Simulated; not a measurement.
# CH4INSi: single points with varied inputs

How do the results and run time of CH4INSi respond when the settings are drawn wide?

Program: an electronic-structure code, Gaussian basis. Level of theory: the settings change from run to run. These are calculated values, not measurements.

### Step 1. The relaxed structure

The structure was relaxed beforehand with PBE0-D4 in a triple-zeta def2 set. I takes a core potential in def2 sets; no spin-orbit term is included.

SMILES `N=C([SiH3])I`, 8 atoms, charge 0, spin multiplicity 1.

Atoms are counted from 1 here; the program's logs count them from 0.

Bond lengths: N1–C2 1.248 Å, N1–H5 1.023 Å, C2–Si3 1.891 Å, C2–I4 2.149 Å, Si3–H6 1.481 Å, Si3–H7 1.481 Å, Si3–H8 1.488 Å. Angles: C2–N1–H5 111.7°, N1–C2–Si3 131.0°, N1–C2–I4 117.7°, Si3–C2–I4 111.3°, C2–Si3–H6 108.6°, C2–Si3–H7 108.6°, C2–Si3–H8 107.2°, H6–Si3–H7 110.7°, H6–Si3–H8 110.8°, H7–Si3–H8 110.8°.

### Step 2. rPW86-PBE/def2-TZVPD

Set apart from the defaults: atoms shaken by 0.03 Å, a grid of angular degree 11.

in.yaml reads:

```yaml
crystal:
  periodic: [false, false, false]
  atoms:
    - {symbol: N, position_ang: [-0.420224, 1.588857, -0.879651]}
    - {symbol: C, position_ang: [-0.485634, 0.461354, -0.597427]}
    - {symbol: Si, position_ang: [0.497224, -0.649290, 0.659861]}
    - {symbol: I, position_ang: [-1.974618, -0.840231, -1.604282]}
    - {symbol: H, position_ang: [0.300415, 2.060243, -0.483058]}
    - {symbol: H, position_ang: [1.174749, -1.693907, -0.086315]}
    - {symbol: H, position_ang: [-0.487988, -1.157581, 1.688268]}
    - {symbol: H, position_ang: [1.451724, 0.263877, 1.231917]}
basis:
  gaussian: {orbitals: def2-TZVPD, final_grid: {core_spheres: 5, valence_spheres: 4, degree: 11}}
hamiltonian: {xc: {name: rPW86-PBE}}
output: {forces: true}
```

Run with:

```
> dft run in.yaml --threads 4 --pin off --events-out ev --progress --plain --max-ram 10444MiB
```

The log of the run:

```text
Functional definition: rPW86-PBE
  name "rPW86-PBE"
  cite "Murray, Lee & Langreth, J. Chem. Theory Comput. 5, 2754 (2009) doi:10.1021/ct900365q"
  cite "Perdew, Burke & Ernzerhof, Phys. Rev. Lett. 77, 3865 (1996) doi:10.1103/PhysRevLett.77.3865"
  parent pbe
  exchange = rpw86_x
  correlation = pbe_c
1246 factors; their error is unknown
mean field evaluation 1: about -18567.5449 eV, gradient 1.0e2 eV
mean field evaluation 2: about -18278.0072 eV, gradient 2.6e2 eV
mean field evaluation 4: about -18590.6943 eV, gradient 2.0e1 eV
mean field evaluation 8: about -18591.4224 eV, gradient 3.3e-1 eV
mean field evaluation 16: about -18591.4063 eV, gradient 1.2e-2 eV
mean field -18591.40633090 eV, -683.2215809527 hartree, gradient 7.3e-5 eV, S^2 0.000000; 0 other end points of the search recorded, 0 dependent functions left out
the calculation of the forces begins
reference -18591.40648447 eV, -683.2215865962 hartree; 28, 28 occupied and 184, 184 virtual orbitals, 1246 factors
Total energy: -18591.40648447 eV, -683.2215865962 hartree
Atom 0 at    -0.420224     1.588857    -0.879651 Å, force    -2.180866     5.275386    -3.440305 eV/Å
Atom 1 at    -0.485634     0.461354    -0.597427 Å, force    -0.263497    -7.792711     2.221756 eV/Å
Atom 2 at     0.497224    -0.649290     0.659861 Å, force    -1.353178     0.304501    -0.255778 eV/Å
Atom 3 at    -1.974618    -0.840231    -1.604282 Å, force    -0.401805    -0.274304    -0.220146 eV/Å
Atom 4 at     0.300415     2.060243    -0.483058 Å, force     2.908694     2.407697     1.668539 eV/Å
Atom 5 at     1.174749    -1.693907    -0.086315 Å, force     0.204619    -0.498396    -0.244488 eV/Å
Atom 6 at    -0.487988    -1.157581     1.688268 Å, force     0.356762     0.093952    -0.322015 eV/Å
Atom 7 at     1.451724     0.263877     1.231917 Å, force     0.729270     0.483875     0.592438 eV/Å
Dipole moment:     0.497898     0.075912     0.403332 e Å
```

Wall time 2 s (4 threads of Arm Neoverse V2, shared host).

Largest force 8.108 eV/Å, dipole 3.10 D.

### Step 3. PBE0-DH/def2-SVPD

Options: unrestricted orbitals, density fitting with def2-universal-jkfit, relativity set to none, the search for lower states set to full.

in.yaml reads:

```yaml
crystal:
  periodic: [false, false, false]
  atoms:
    - {symbol: N, position_ang: [-0.426166, 1.586384, -0.925284]}
    - {symbol: C, position_ang: [-0.504118, 0.382312, -0.606153]}
    - {symbol: Si, position_ang: [0.490495, -0.638284, 0.636920]}
    - {symbol: I, position_ang: [-1.995743, -0.816411, -1.584713]}
    - {symbol: H, position_ang: [0.311283, 2.068218, -0.405526]}
    - {symbol: H, position_ang: [1.163759, -1.741023, -0.087121]}
    - {symbol: H, position_ang: [-0.437279, -1.172708, 1.660251]}
    - {symbol: H, position_ang: [1.489769, 0.274312, 1.255726]}
basis:
  gaussian: {orbitals: def2-SVPD, fitting: {mean_field: def2-universal-jkfit}}
magnetization: {spin_polarized: true, initial_magnetization: 0}
hamiltonian: {xc: {name: PBE0-DH}, pseudopotentials: {relativity: none}}
scf: {lower_state_search: full}
```

Launched as before.

The log of the run:

```text
Functional definition: PBE0-DH
  name "PBE0-DH"
  cite "Brémond & Adamo, J. Chem. Phys. 135, 024106 (2011) doi:10.1063/1.3604569"
  cite "Perdew, Burke & Ernzerhof, Phys. Rev. Lett. 77, 3865 (1996) doi:10.1103/PhysRevLett.77.3865"
  parameter a = 1/2
  parameter c = 1/8
  exchange = (1 - a)*pbe_x + a*exact_x
  correlation = (1 - c)*pbe_c + c*(mp2_os + mp2_ss)
570 factors; integrals over basis functions are off by at most 3.4e-1 eV
mean field evaluation 1: about -18551.0277 eV, gradient 2.4e1 eV
mean field evaluation 2: about -18551.0282 eV, gradient 2.4e1 eV
mean field evaluation 4: about -18553.6103 eV, gradient 3.0e0 eV
mean field evaluation 8: about -18553.6653 eV, gradient 1.2e-1 eV
mean field evaluation 16: about -18553.6655 eV, gradient 1.4e-5 eV
mean field -18553.66548283 eV, -681.8346303677 hartree, gradient 3.2e-6 eV, S^2 0.000000; 0 other end points of the search recorded, 0 dependent functions left out
11 core orbitals not correlated: weight in the atoms' cores, before any rotation towards them, 1.000 or more for the frozen orbitals, at most 0.000 for the correlated occupied ones
reference -18553.66551264 eV, -681.8346314633 hartree; 17, 17 occupied and 103, 103 virtual orbitals, 570 factors
second order -18.78415442 eV of doubles, -0.00000000 eV of singles
Total energy: -18556.01353194 eV, -681.9209195812 hartree
```

Run time: 3.1 s. Hardware: 4 threads of Arm Neoverse V2, shared host.

⟨S²⟩ 0.000.

### Step 4. SPW92/STO-3G

Set apart from the defaults: charge +1, multiplicity 2, the search for lower states set to full.

Changes to in.yaml since step 3:

```diff
@@ -12,5 +12,6 @@
 basis:
-  gaussian: {orbitals: def2-SVPD, fitting: {mean_field: def2-universal-jkfit}}
-magnetization: {spin_polarized: true, initial_magnetization: 0}
-hamiltonian: {xc: {name: PBE0-DH}, pseudopotentials: {relativity: none}}
+  gaussian: {orbitals: STO-3G}
+total_charge: 1
+magnetization: {spin_polarized: true, initial_magnetization: 1}
+hamiltonian: {xc: {name: SPW92}}
 scf: {lower_state_search: full}
```

The command is unchanged.

The log of the run:

```text
Functional definition: SPW92
  name "SPW92"
  cite "Dirac, Proc. Camb. Phil. Soc. 26, 376 (1930) doi:10.1017/S0305004100016108"
  cite "Slater, Phys. Rev. 81, 385 (1951) doi:10.1103/PhysRev.81.385"
  cite "Perdew & Wang, Phys. Rev. B 45, 13244 (1992) doi:10.1103/PhysRevB.45.13244"
  exchange = slater_x
  correlation = pw_c
574 factors; integrals over basis functions are off by at most 2.9e-5 eV
mean field evaluation 1: about -196586.0066 eV, gradient 2.4e1 eV
mean field evaluation 2: about -196585.9496 eV, gradient 2.4e1 eV
mean field evaluation 4: about -196587.4761 eV, gradient 1.7e1 eV
mean field evaluation 8: about -196590.6161 eV, gradient 2.6e0 eV
mean field evaluation 16: about -196590.6927 eV, gradient 1.5e-3 eV
mean field evaluation 32: about -196585.3170 eV, gradient 1.2e1 eV
mean field evaluation 64: about -196573.7040 eV, gradient 1.8e1 eV
mean field evaluation 96: about -196590.6900 eV, gradient 5.0e-1 eV
mean field evaluation 128: about -196547.5644 eV, gradient 6.5e1 eV
mean field evaluation 160: about -196588.3080 eV, gradient 1.7e1 eV
mean field -196590.69267700 eV, -7224.5747019223 hartree, gradient 1.9e-6 eV, S^2 0.751797; 12 other end points of the search recorded, 0 dependent functions left out
reference -196590.69269718 eV, -7224.5747026639 hartree; 42, 41 occupied and 8, 9 virtual orbitals, 574 factors
Total energy: -196590.69269718 eV, -7224.5747026639 hartree
```

Wall time 2.4 s (4 threads of Arm Neoverse V2, shared host).

⟨S²⟩ 0.752.

### Step 5. BHLYP/def2-TZVPP

Set apart from the defaults: a grid of angular degree 23, the search for lower states set to light.

Changes to in.yaml since step 4:

```diff
@@ -12,6 +12,4 @@
 basis:
-  gaussian: {orbitals: STO-3G}
-total_charge: 1
-magnetization: {spin_polarized: true, initial_magnetization: 1}
-hamiltonian: {xc: {name: SPW92}}
-scf: {lower_state_search: full}
+  gaussian: {orbitals: def2-TZVPP, final_grid: {core_spheres: 8, valence_spheres: 7, degree: 23}}
+hamiltonian: {xc: {name: BHLYP}}
+scf: {lower_state_search: light}
```

The command is unchanged.

The log of the run:

```text
Functional definition: BHLYP
  name "BHLYP"
  cite "Becke, J. Chem. Phys. 98, 1372 (1993) doi:10.1063/1.464304"
  cite "Becke, Phys. Rev. A 38, 3098 (1988) doi:10.1103/PhysRevA.38.3098"
  cite "Lee, Yang & Parr, Phys. Rev. B 37, 785 (1988) doi:10.1103/PhysRevB.37.785"
  parameter a = 0.5
  exchange = (1 - a)*b88_x + a*exact_x
  correlation = lyp_c
1402 factors; their error is unknown
mean field evaluation 1: about -18563.2162 eV, gradient 4.5e1 eV
mean field evaluation 2: about -18559.3704 eV, gradient 6.0e1 eV
mean field evaluation 4: about -18567.6337 eV, gradient 4.3e0 eV
mean field evaluation 8: about -18568.2965 eV, gradient 1.5e0 eV
mean field evaluation 16: about -18568.2979 eV, gradient 1.0e-4 eV
mean field -18568.29788033 eV, -682.3723610576 hartree, gradient 3.1e-5 eV, S^2 0.000000; 0 other end points of the search recorded, 0 dependent functions left out
reference -18568.29805894 eV, -682.3723676215 hartree; 28, 28 occupied and 182, 182 virtual orbitals, 1402 factors
Total energy: -18568.29805894 eV, -682.3723676215 hartree
```

Wall time 2.5 s (4 threads of Arm Neoverse V2, shared host); peak memory 0.55 GiB.

### Step 6. PBE0-DH/x2c-TZVPPall

Changes to in.yaml since step 5:

```diff
@@ -12,4 +12,3 @@
 basis:
-  gaussian: {orbitals: def2-TZVPP, final_grid: {core_spheres: 8, valence_spheres: 7, degree: 23}}
-hamiltonian: {xc: {name: BHLYP}}
-scf: {lower_state_search: light}
+  gaussian: {orbitals: x2c-TZVPPall}
+hamiltonian: {xc: {name: PBE0-DH}}
```

Same command.

The log of the run:

```text
Functional definition: PBE0-DH
  name "PBE0-DH"
  cite "Brémond & Adamo, J. Chem. Phys. 135, 024106 (2011) doi:10.1063/1.3604569"
  cite "Perdew, Burke & Ernzerhof, Phys. Rev. Lett. 77, 3865 (1996) doi:10.1103/PhysRevLett.77.3865"
  parameter a = 1/2
  parameter c = 1/8
  exchange = (1 - a)*pbe_x + a*exact_x
  correlation = (1 - c)*pbe_c + c*(mp2_os + mp2_ss)
1544 factors; integrals over basis functions are off by at most 8.5e-4 eV
mean field evaluation 1: about -204088.6045 eV, gradient 4.3e1 eV
mean field evaluation 2: about -204088.6501 eV, gradient 4.3e1 eV
mean field evaluation 4: about -204092.5894 eV, gradient 6.2e0 eV
mean field evaluation 8: about -204092.6838 eV, gradient 1.2e0 eV
mean field evaluation 16: about -204092.6867 eV, gradient 3.0e-4 eV
mean field -204092.68666240 eV, -7500.2678958515 hartree, gradient 2.2e-6 eV, S^2 0.000000; 0 other end points of the search recorded, 0 dependent functions left out
25 core orbitals not correlated: weight in the atoms' cores, before any rotation towards them, 1.000 or more for the frozen orbitals, at most 0.000 for the correlated occupied ones
reference -204092.68668080 eV, -7500.2678965277 hartree; 17, 17 occupied and 178, 178 virtual orbitals, 1544 factors
second order -32.67717018 eV of doubles, -0.00000000 eV of singles
Total energy: -204096.77132707 eV, -7500.4180045095 hartree
Relativity: scalar
```

Wall time 7.5 s (4 threads of Arm Neoverse V2, shared host); peak memory 0.63 GiB.

### Step 7. CAM-B3LYP/def2-SVP

Options: density fitting with def2-universal-jkfit, a grid of angular degree 47, D3(BJ) with three-body dispersion.

Changes to in.yaml since step 6:

```diff
@@ -12,3 +12,4 @@
 basis:
-  gaussian: {orbitals: x2c-TZVPPall}
-hamiltonian: {xc: {name: PBE0-DH}}
+  gaussian: {orbitals: def2-SVP, fitting: {mean_field: def2-universal-jkfit}, final_grid: {core_spheres: 20, valence_spheres: 16, degree: 47}}
+hamiltonian: {xc: {name: CAM-B3LYP}, dispersion: d3bjatm}
+output: {forces: true}
```

The command is unchanged.

The log of the run:

```text
Functional definition: CAM-B3LYP
  name "CAM-B3LYP"
  cite "Yanai, Tew & Handy, Chem. Phys. Lett. 393, 51 (2004) doi:10.1016/j.cplett.2004.06.011"
  cite "Iikura, Tsuneda, Yanai & Hirao, J. Chem. Phys. 115, 3540 (2001) doi:10.1063/1.1383587"
  cite "Becke, Phys. Rev. A 38, 3098 (1988) doi:10.1103/PhysRevA.38.3098"
  cite "Lee, Yang & Parr, Phys. Rev. B 37, 785 (1988) doi:10.1103/PhysRevB.37.785"
  cite "Vosko, Wilk & Nusair, Can. J. Phys. 58, 1200 (1980) doi:10.1139/p80-159"
  parameter alpha = 0.19
  parameter beta = 0.46
  parameter omega = 0.33/bohr
  parameter ac = 0.81
  # Exact exchange under (alpha + beta erf(omega r))/r, Becke's under what is left of 1/r.
  exchange = (1 - alpha - beta)*b88_x + beta*b88_x_sr(omega) + alpha*exact_x + beta*exact_x_lr(omega)
  correlation = (1 - ac)*vwn5_c + ac*lyp_c
570 factors; integrals over basis functions are off by at most 3.4e-1 eV
570 factors; integrals over basis functions are off by at most 4.3e-7 eV
mean field evaluation 1: about -18560.5087 eV, gradient 4.0e1 eV
mean field evaluation 2: about -18556.7922 eV, gradient 5.7e1 eV
mean field evaluation 4: about -18563.9499 eV, gradient 3.1e0 eV
mean field evaluation 8: about -18563.9776 eV, gradient 5.3e-2 eV
mean field -18563.97760996 eV, -682.2135940499 hartree, gradient 2.5e-5 eV, S^2 0.000000; 0 other end points of the search recorded, 0 dependent functions left out
the calculation of the forces begins
reference -18563.97772904 eV, -682.2135984262 hartree; 28, 28 occupied and 64, 64 virtual orbitals, 570 factors
Total energy: -18564.17210734 eV, -682.2207416968 hartree
Atom 0 at    -0.426166     1.586384    -0.925284 Å, force    -0.097799     0.075225    -0.114055 eV/Å
Atom 1 at    -0.504118     0.382312    -0.606153 Å, force     0.027876     0.047234     0.010107 eV/Å
Atom 2 at     0.490495    -0.638284     0.636920 Å, force     0.103881    -0.030720     0.105309 eV/Å
Atom 3 at    -1.995743    -0.816411    -1.584713 Å, force    -0.224133    -0.149955    -0.156737 eV/Å
Atom 4 at     0.311283     2.068218    -0.405526 Å, force     0.144557     0.094437     0.101794 eV/Å
Atom 5 at     1.163759    -1.741023    -0.087121 Å, force     0.026513    -0.033817    -0.008744 eV/Å
Atom 6 at    -0.437279    -1.172708     1.660251 Å, force    -0.014924    -0.019225     0.036516 eV/Å
Atom 7 at     1.489769     0.274312     1.255726 Å, force     0.034029     0.016821     0.025811 eV/Å
Dipole moment:     0.403824    -0.028061     0.379300 e Å
```

Wall time 1.7 s (4 threads of Arm Neoverse V2, shared host).

Largest force 0.312 eV/Å, dipole 2.66 D.

### Step 8. SVWN5/def2-TZVP

Changes to in.yaml since step 7:

```diff
@@ -12,4 +12,4 @@
 basis:
-  gaussian: {orbitals: def2-SVP, fitting: {mean_field: def2-universal-jkfit}, final_grid: {core_spheres: 20, valence_spheres: 16, degree: 47}}
-hamiltonian: {xc: {name: CAM-B3LYP}, dispersion: d3bjatm}
+  gaussian: {orbitals: def2-TZVP}
+hamiltonian: {xc: {name: SVWN5}}
 output: {forces: true}
```

Same command.

The log of the run:

```text
Functional definition: SVWN5
  name "SVWN5"
  cite "Dirac, Proc. Camb. Phil. Soc. 26, 376 (1930) doi:10.1017/S0305004100016108"
  cite "Slater, Phys. Rev. 81, 385 (1951) doi:10.1103/PhysRev.81.385"
  cite "Vosko, Wilk & Nusair, Can. J. Phys. 58, 1200 (1980) doi:10.1139/p80-159"
  exchange = slater_x
  correlation = vwn5_c
1130 factors; their error is unknown
mean field evaluation 1: about -18485.4195 eV, gradient 9.4e1 eV
mean field evaluation 2: about -18278.7036 eV, gradient 2.4e2 eV
mean field evaluation 4: about -18502.8483 eV, gradient 4.0e1 eV
mean field evaluation 8: about -18506.4480 eV, gradient 1.7e-1 eV
mean field evaluation 16: about -18506.4313 eV, gradient 4.3e-3 eV
mean field -18506.43131242 eV, -680.0988066218 hartree, gradient 3.6e-5 eV, S^2 0.000000; 0 other end points of the search recorded, 0 dependent functions left out
the calculation of the forces begins
reference -18506.43134929 eV, -680.0988079768 hartree; 28, 28 occupied and 145, 145 virtual orbitals, 1130 factors
Total energy: -18506.43134929 eV, -680.0988079768 hartree
Atom 0 at    -0.426166     1.586384    -0.925284 Å, force    -0.231459    -0.259004    -0.128163 eV/Å
Atom 1 at    -0.504118     0.382312    -0.606153 Å, force     0.010961    -0.130813     0.052475 eV/Å
Atom 2 at     0.490495    -0.638284     0.636920 Å, force    -0.239168     0.188013    -0.280277 eV/Å
Atom 3 at    -1.995743    -0.816411    -1.584713 Å, force     0.076732    -0.004169     0.071766 eV/Å
Atom 4 at     0.311283     2.068218    -0.405526 Å, force     0.314089     0.294141     0.192428 eV/Å
Atom 5 at     1.163759    -1.741023    -0.087121 Å, force     0.074713    -0.137830    -0.091442 eV/Å
Atom 6 at    -0.437279    -1.172708     1.660251 Å, force    -0.118089    -0.069435     0.118999 eV/Å
Atom 7 at     1.489769     0.274312     1.255726 Å, force     0.112221     0.119096     0.064213 eV/Å
Dipole moment:     0.381930    -0.033829     0.361105 e Å
```

Wall time 1.2 s (4 threads of Arm Neoverse V2, shared host).

Largest force 0.471 eV/Å, dipole 2.53 D.

### Step 9. All runs side by side

| level | charge | multiplicity | geometry | functions | energy (eV) | time |
| --- | --- | --- | --- | --- | --- | --- |
| rPW86-PBE/def2-TZVPD | 0 | 1 | shaken | 212 | -18591.406 | 2 s |
| PBE0-DH/def2-SVPD | 0 | 1 | relaxed | 131 | -18556.014 | 3.1 s |
| SPW92/STO-3G | 1 | 2 | relaxed | 50 | -196590.693 | 2.4 s |
| BHLYP/def2-TZVPP | 0 | 1 | relaxed | 210 | -18568.298 | 2.5 s |
| PBE0-DH/x2c-TZVPPall | 0 | 1 | relaxed | 220 | -204096.771 | 7.5 s |
| CAM-B3LYP/def2-SVP | 0 | 1 | relaxed | 92 | -18564.172 | 1.7 s |
| SVWN5/def2-TZVP | 0 | 1 | relaxed | 173 | -18506.431 | 1.2 s |

### Step 10. What came out

| quantity | value |
| --- | --- |
| runs | 7 |
| quickest | SVWN5/def2-TZVP, 1.2 s |
| slowest | PBE0-DH/x2c-TZVPPall, 7.5 s |
| spread of total energies, same state and geometry | 185590.3 eV |
| dipole, same state and geometry | 2.53 to 2.66 D |

PBE0-DH/x2c-TZVPPall took 6 times as long as SVWN5/def2-TZVP. The jobs differ in tasks and options as well as level. Total energies at one charge and spin differ by 185590 eV between levels, so only differences within one level mean anything. Some of these runs are scalar-relativistic and others not, which shifts the totals of all-electron atoms past neon by several eV an atom and more; core potentials, where a basis has them, take the core out of the total altogether. At the PBE0-D4/def2-TZVP geometry and in the same state, the sound runs without point charges leave forces up to 0.47 eV/Å (SVWN5/def2-TZVP), against 8.1 eV/Å where the atoms were moved.
